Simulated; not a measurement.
# BN: an energy map of one atom, part 2 of 2

This session takes BN and sets out to map the energy of atom 2 (N) over a plane.

DFT PBEsol, scalar-relativistic, plane waves, PAW. The steps go on from the part before.

**13. p = -0.300, q = 0.000**

input.yaml

```yaml
crystal:
  lattice:
    - [0.0, 3.49531583, 2.16609124]
    - [1.2516321, 0.0, 2.16609124]
    - [1.2516321, 3.49531583, 0.0]
  atoms:
    - { symbol: B, position: [4.865e-05, 4.865e-05, 0.99995135] }
    - { symbol: "N", position: [0.7210483192, 0.6122543608, 0.2182613041] }
basis:
  ecutwfc: 300.0
kpoints:
  mp_grid: { grid: [6, 6, 6] }
hamiltonian:
  xc: pbesol
scf:
  occupations: { method: gaussian, width: 0.05 }
output:
  forces: true
  stress: true
  eigenvalues: true
```

On the command line:

```console
$ dft run input.yaml --threads 1 --pin off --max-ram 2560MiB --backend cpu --events-out ev --progress --plain --runs-dir out
```

The program printed, cut to the lines that bear on the results:

```text
[...]
SCF converged after 6 iterations
Free energy (F): -532.295217 eV
[...]
E sigma→0 (E₀):  -532.295217 eV
Fermi energy:    6.447850 eV
[...]
--- Forces (eV/Å), atoms counted from 1 ---
  atom   1  B     -8.45760092    -1.90633798    -2.82207119
  atom   2  N      8.45759527     1.90625106     2.82206895
[...]
--- Stress (GPa, compression-positive) ---
       27.308100     -15.153661      25.155417
      -15.153700      -4.040708      -5.304323
       25.155539      -5.304287      16.808543
  P = ⅓ Tr σ = 13.3586 GPa (133.586 kbar)
--- Band table (eV; the first three rows and the last of 112) ---
  k-point 0: bands = ["-13.5584", "-0.2268", "0.9731", "5.3386", "8.2423", "13.1570", "17.1743", "18.1033"]
[...]
```

Wall time 4.2 s (1 thread of AMD EPYC, shared host); peak memory 0.32 GiB.

**14. At p = -0.300, q = 0.600**

Edit input.yaml of step 13 so:

```diff
@@ -7,3 +7,3 @@
     - { symbol: B, position: [4.865e-05, 4.865e-05, 0.99995135] }
-    - { symbol: "N", position: [0.7210483192, 0.6122543608, 0.2182613041] }
+    - { symbol: "N", position: [0.8595466403, 0.7507526818, 0.079762983] }
 basis:
```

On the command line:

```console
$ dft run input.yaml --threads 1 --pin off --max-ram 2560MiB --backend cpu --events-out ev --progress --plain --runs-dir out
```

The program printed, cut to the lines that bear on the results:

```text
[...]
SCF converged after 6 iterations
Free energy (F): -518.294301 eV
[...]
E sigma→0 (E₀):  -518.294301 eV
Fermi energy:    5.478930 eV
[...]
--- Forces (eV/Å), atoms counted from 1 ---
  atom   1  B     22.66498960    16.23259048    84.07421929
  atom   2  N    -22.66492606   -16.23213745   -84.07418374
[...]
--- Stress (GPa, compression-positive) ---
       50.853838      40.518231     113.578209
       40.518291      28.814423     150.707956
      113.578201     150.707816     559.152502
  P = ⅓ Tr σ = 212.9403 GPa (2129.403 kbar)
--- Band table (eV; the first three rows and the last of 112) ---
  k-point 0: bands = ["-13.4418", "-1.5765", "-0.8744", "3.7579", "8.2442", "14.5649", "15.9374", "19.9229"]
[...]
```

Wall time 4 s (1 thread of AMD EPYC, shared host); peak memory 0.32 GiB.

**15. Point p = 0.000, q = -0.300**

Edit input.yaml of step 14 so:

```diff
@@ -7,3 +7,3 @@
     - { symbol: B, position: [4.865e-05, 4.865e-05, 0.99995135] }
-    - { symbol: "N", position: [0.8595466403, 0.7507526818, 0.079762983] }
+    - { symbol: "N", position: [0.5974021795, 0.5974021795, 0.4025978205] }
 basis:
```

On the command line:

```console
$ dft run input.yaml --threads 1 --pin off --max-ram 2560MiB --backend cpu --events-out ev --progress --plain --runs-dir out
```

The program printed, cut to the lines that bear on the results:

```text
Warning: basis.ecutwfc = 300 eV is below the records' recommended 420 eV, and the density's cutoff is lower with it unless basis.ecutrho_ratio is high enough to keep the records' density cutoff: compare with a run at a higher cutoff
Warning: RAYON_NUM_THREADS=1 ignored (pool sized by the plan → 1); use --threads N
[...]
[... 4 set-up lines as earlier in the session ...]
[...]
Crystal: 2 atoms, lattice volume = 18.953 Å³
Basis set: ecut = 300 eV, 221 PW (Γ), exchange–correlation on 48×30×48 points (8 copies of the dense FFT grid, shifted against one another)
Bands: 8, of which v1, the nominal top of the filled ones, is band 4 counted from 1 (3 counted from 0)
[... 2 set-up lines as earlier in the session ...]
k-points: 46 of 216 (time reversal used)
[...]
SCF iter   1: F=—  HF=-532.144528 eV  |F-HF|=—  |Δ(HF+E_count)|=         —  Δρ=1.62e-2  dr2=2.47e-2  ethr=1.77e-3  ⟨swp⟩=4.1  Hψ=2407  notcnv=0
[...]
SCF iter   6: F=-532.140699 eV  HF=-532.140699 eV  |F-HF|=1.78e-9  |Δ(HF+E_count)|=   4.68e-7  Δρ=3.94e-6  dr2=9.44e-10  ethr=1.25e-9  ⟨swp⟩=5.1  Hψ=1836  notcnv=0
[...]
SCF converged after 6 iterations
Free energy (F): -532.140699 eV
[...]
E sigma→0 (E₀):  -532.140699 eV
Fermi energy:    6.877343 eV
[...]
--- Forces (eV/Å), atoms counted from 1 ---
  atom   1  B      0.00000000     0.00000000    -6.63876451
  atom   2  N     -0.00000000     0.00000000     6.63878358
[...]
--- Stress (GPa, compression-positive) ---
       63.489164       0.000000      -0.000000
        0.000000       0.103100      -0.000000
       -0.000000      -0.000000       7.366304
  P = ⅓ Tr σ = 23.6529 GPa (236.529 kbar)
--- Band table (eV; the first three rows and the last of 46) ---
  k-point 0: bands = ["-13.6579", "-0.4767", "-0.4416", "5.8404", "8.7875", "12.7375", "17.5384", "18.7382"]
[...]
```

Run time: 2.2 s. Hardware: 1 thread of AMD EPYC, shared host; peak memory 0.3 GiB.

**16. At p = 0.000, q = 0.300**

Edit input.yaml of step 15 so:

```diff
@@ -7,3 +7,3 @@
     - { symbol: B, position: [4.865e-05, 4.865e-05, 0.99995135] }
-    - { symbol: "N", position: [0.5974021795, 0.5974021795, 0.4025978205] }
+    - { symbol: "N", position: [0.7359005005, 0.7359005005, 0.2640994995] }
 basis:
```

On the command line:

```console
$ dft run input.yaml --threads 1 --pin off --max-ram 2560MiB --backend cpu --events-out ev --progress --plain --runs-dir out
```

The program printed, cut to the lines that bear on the results:

```text
[...]
SCF converged after 6 iterations
Free energy (F): -530.759673 eV
[...]
E sigma→0 (E₀):  -530.759673 eV
Fermi energy:    6.175803 eV
[...]
--- Forces (eV/Å), atoms counted from 1 ---
  atom   1  B     -0.00000000     0.00000000    22.03679189
  atom   2  N      0.00000000    -0.00000000   -22.03674055
[...]
--- Stress (GPa, compression-positive) ---
       -5.152353       0.000000      -0.000000
        0.000000       0.476862      -0.000000
       -0.000000      -0.000000     141.424137
  P = ⅓ Tr σ = 45.5829 GPa (455.829 kbar)
--- Band table (eV; the first three rows and the last of 46) ---
  k-point 0: bands = ["-13.7161", "-0.6263", "-0.0760", "5.4630", "8.8776", "12.4951", "16.7933", "17.9447"]
[...]
```

Run time: 2 s. Hardware: 1 thread of AMD EPYC, shared host; peak memory 0.31 GiB.

**17. At p = -0.300, q = -0.300**

Edit input.yaml of step 16 so:

```diff
@@ -7,3 +7,3 @@
     - { symbol: B, position: [4.865e-05, 4.865e-05, 0.99995135] }
-    - { symbol: "N", position: [0.7359005005, 0.7359005005, 0.2640994995] }
+    - { symbol: "N", position: [0.6517991587, 0.5430052002, 0.2875104646] }
 basis:
```

On the command line:

```console
$ dft run input.yaml --threads 1 --pin off --max-ram 2560MiB --backend cpu --events-out ev --progress --plain --runs-dir out
```

The program printed, cut to the lines that bear on the results:

```text
[...]
SCF converged after 6 iterations
Free energy (F): -530.118594 eV
[...]
E sigma→0 (E₀):  -530.118594 eV
Fermi energy:    6.592273 eV
[...]
--- Forces (eV/Å), atoms counted from 1 ---
  atom   1  B    -18.99432772     0.31158441    -9.53225930
  atom   2  N     18.99416903    -0.31138850     9.53213565
[...]
--- Stress (GPa, compression-positive) ---
      122.070837     -34.052856      50.137552
      -34.052994      -0.297547     -17.362827
       50.137610     -17.362773      26.900629
  P = ⅓ Tr σ = 49.5580 GPa (495.580 kbar)
--- Band table (eV; the first three rows and the last of 112) ---
  k-point 0: bands = ["-13.6293", "-0.5221", "-0.2514", "5.8808", "8.2105", "12.7535", "16.6310", "18.3809"]
[...]
```

It took 3.6 s on 1 thread of AMD EPYC, shared host; peak memory 0.32 GiB.

**18. p = -0.300, q = 0.300**

Edit input.yaml of step 17 so:

```diff
@@ -7,3 +7,3 @@
     - { symbol: B, position: [4.865e-05, 4.865e-05, 0.99995135] }
-    - { symbol: "N", position: [0.6517991587, 0.5430052002, 0.2875104646] }
+    - { symbol: "N", position: [0.7902974798, 0.6815035213, 0.1490121435] }
 basis:
```

On the command line:

```console
$ dft run input.yaml --threads 1 --pin off --max-ram 2560MiB --backend cpu --events-out ev --progress --plain --runs-dir out
```

The program printed, cut to the lines that bear on the results:

```text
[...]
SCF converged after 6 iterations
Free energy (F): -530.772193 eV
[...]
E sigma→0 (E₀):  -530.772193 eV
Fermi energy:    6.328749 eV
[...]
--- Forces (eV/Å), atoms counted from 1 ---
  atom   1  B      0.23892119    -0.44123189    15.57217246
  atom   2  N     -0.23895500     0.44126819   -15.57197882
[...]
--- Stress (GPa, compression-positive) ---
       13.172303       0.418936      16.905329
        0.418970      -1.035563      27.699394
       16.905447      27.699287     106.800800
  P = ⅓ Tr σ = 39.6458 GPa (396.458 kbar)
--- Band table (eV; the first three rows and the last of 112) ---
  k-point 0: bands = ["-13.6015", "-0.4742", "-0.3549", "6.0300", "8.1639", "12.9130", "17.2196", "18.4286"]
[...]
```

Wall time 4.1 s (1 thread of AMD EPYC, shared host); peak memory 0.32 GiB.

**19. Results of the scan**

Energy above the undisturbed cell in eV/cell; points alike by symmetry are filled in, and a dash was not computed:

```csv
p \ q,-0.600,-0.300,0.000,0.300,0.600
-0.600,13.097,8.471,3.856,2.995,7.722
-0.300,5.554,3.351,1.174,2.697,15.175
0.000,2.862,1.328,0.000,2.710,20.197
0.300,5.554,3.351,1.174,2.697,15.175
0.600,13.097,8.471,3.856,2.995,7.722
```

Pressure in GPa:

| p \ q | -0.600 | -0.300 | 0.000 | 0.300 | 0.600 |
| --- | --- | --- | --- | --- | --- |
| -0.600 | 176.2 | 109.3 | 38.8 | 25.9 | 104.9 |
| -0.300 | 90.6 | 49.6 | 13.4 | 39.6 | 212.9 |
| 0.000 | 53.3 | 23.7 | 2.0 | 45.6 | 268.7 |
| 0.300 | 90.6 | 49.6 | 13.4 | 39.6 | 212.9 |
| 0.600 | 176.2 | 109.3 | 38.8 | 25.9 | 104.9 |

Gap on the mesh in eV:

| p \ q | -0.600 | -0.300 | 0.000 | 0.300 | 0.600 |
| --- | --- | --- | --- | --- | --- |
| -0.600 | 1.91 | 0.90 | 0.30 | 0.00 | 1.28 |
| -0.300 | 2.07 | 1.42 | 2.22 | 0.60 | 3.44 |
| 0.000 | 1.74 | 2.07 | 3.75 | 1.43 | 4.87 |
| 0.300 | 2.07 | 1.42 | 2.22 | 0.60 | 3.44 |
| 0.600 | 1.91 | 0.90 | 0.30 | 0.00 | 1.28 |

Where the gap reads zero, the mesh chosen for the insulator is on the coarse side.

**20. Summary of results**

What follows sums up all 2 parts.

| quantity | value |
| --- | --- |
| highest point | 20.197 eV/cell at (p, q) = (0.000, 0.600) |
| lowest point away from the origin | 1.174 eV/cell at (-0.300, 0.000) |

In words: Cutoff, mesh or smearing here differ from converged choices, so read the numbers with care. The undisturbed cell is the lowest computed point. Read as harmonic, the points at ±0.300 Å give force constants of 26.09 eV/Å² along p and 44.87 eV/Å² along q: the atom moves more easily along p. The gap on the mesh runs from 0.00 to 4.87 eV over the map. The settings are coarse, so take the values as rough. Where forces pass 15 eV/Å atoms stand far too close, the PAW spheres overlap strongly and those numbers are rough.
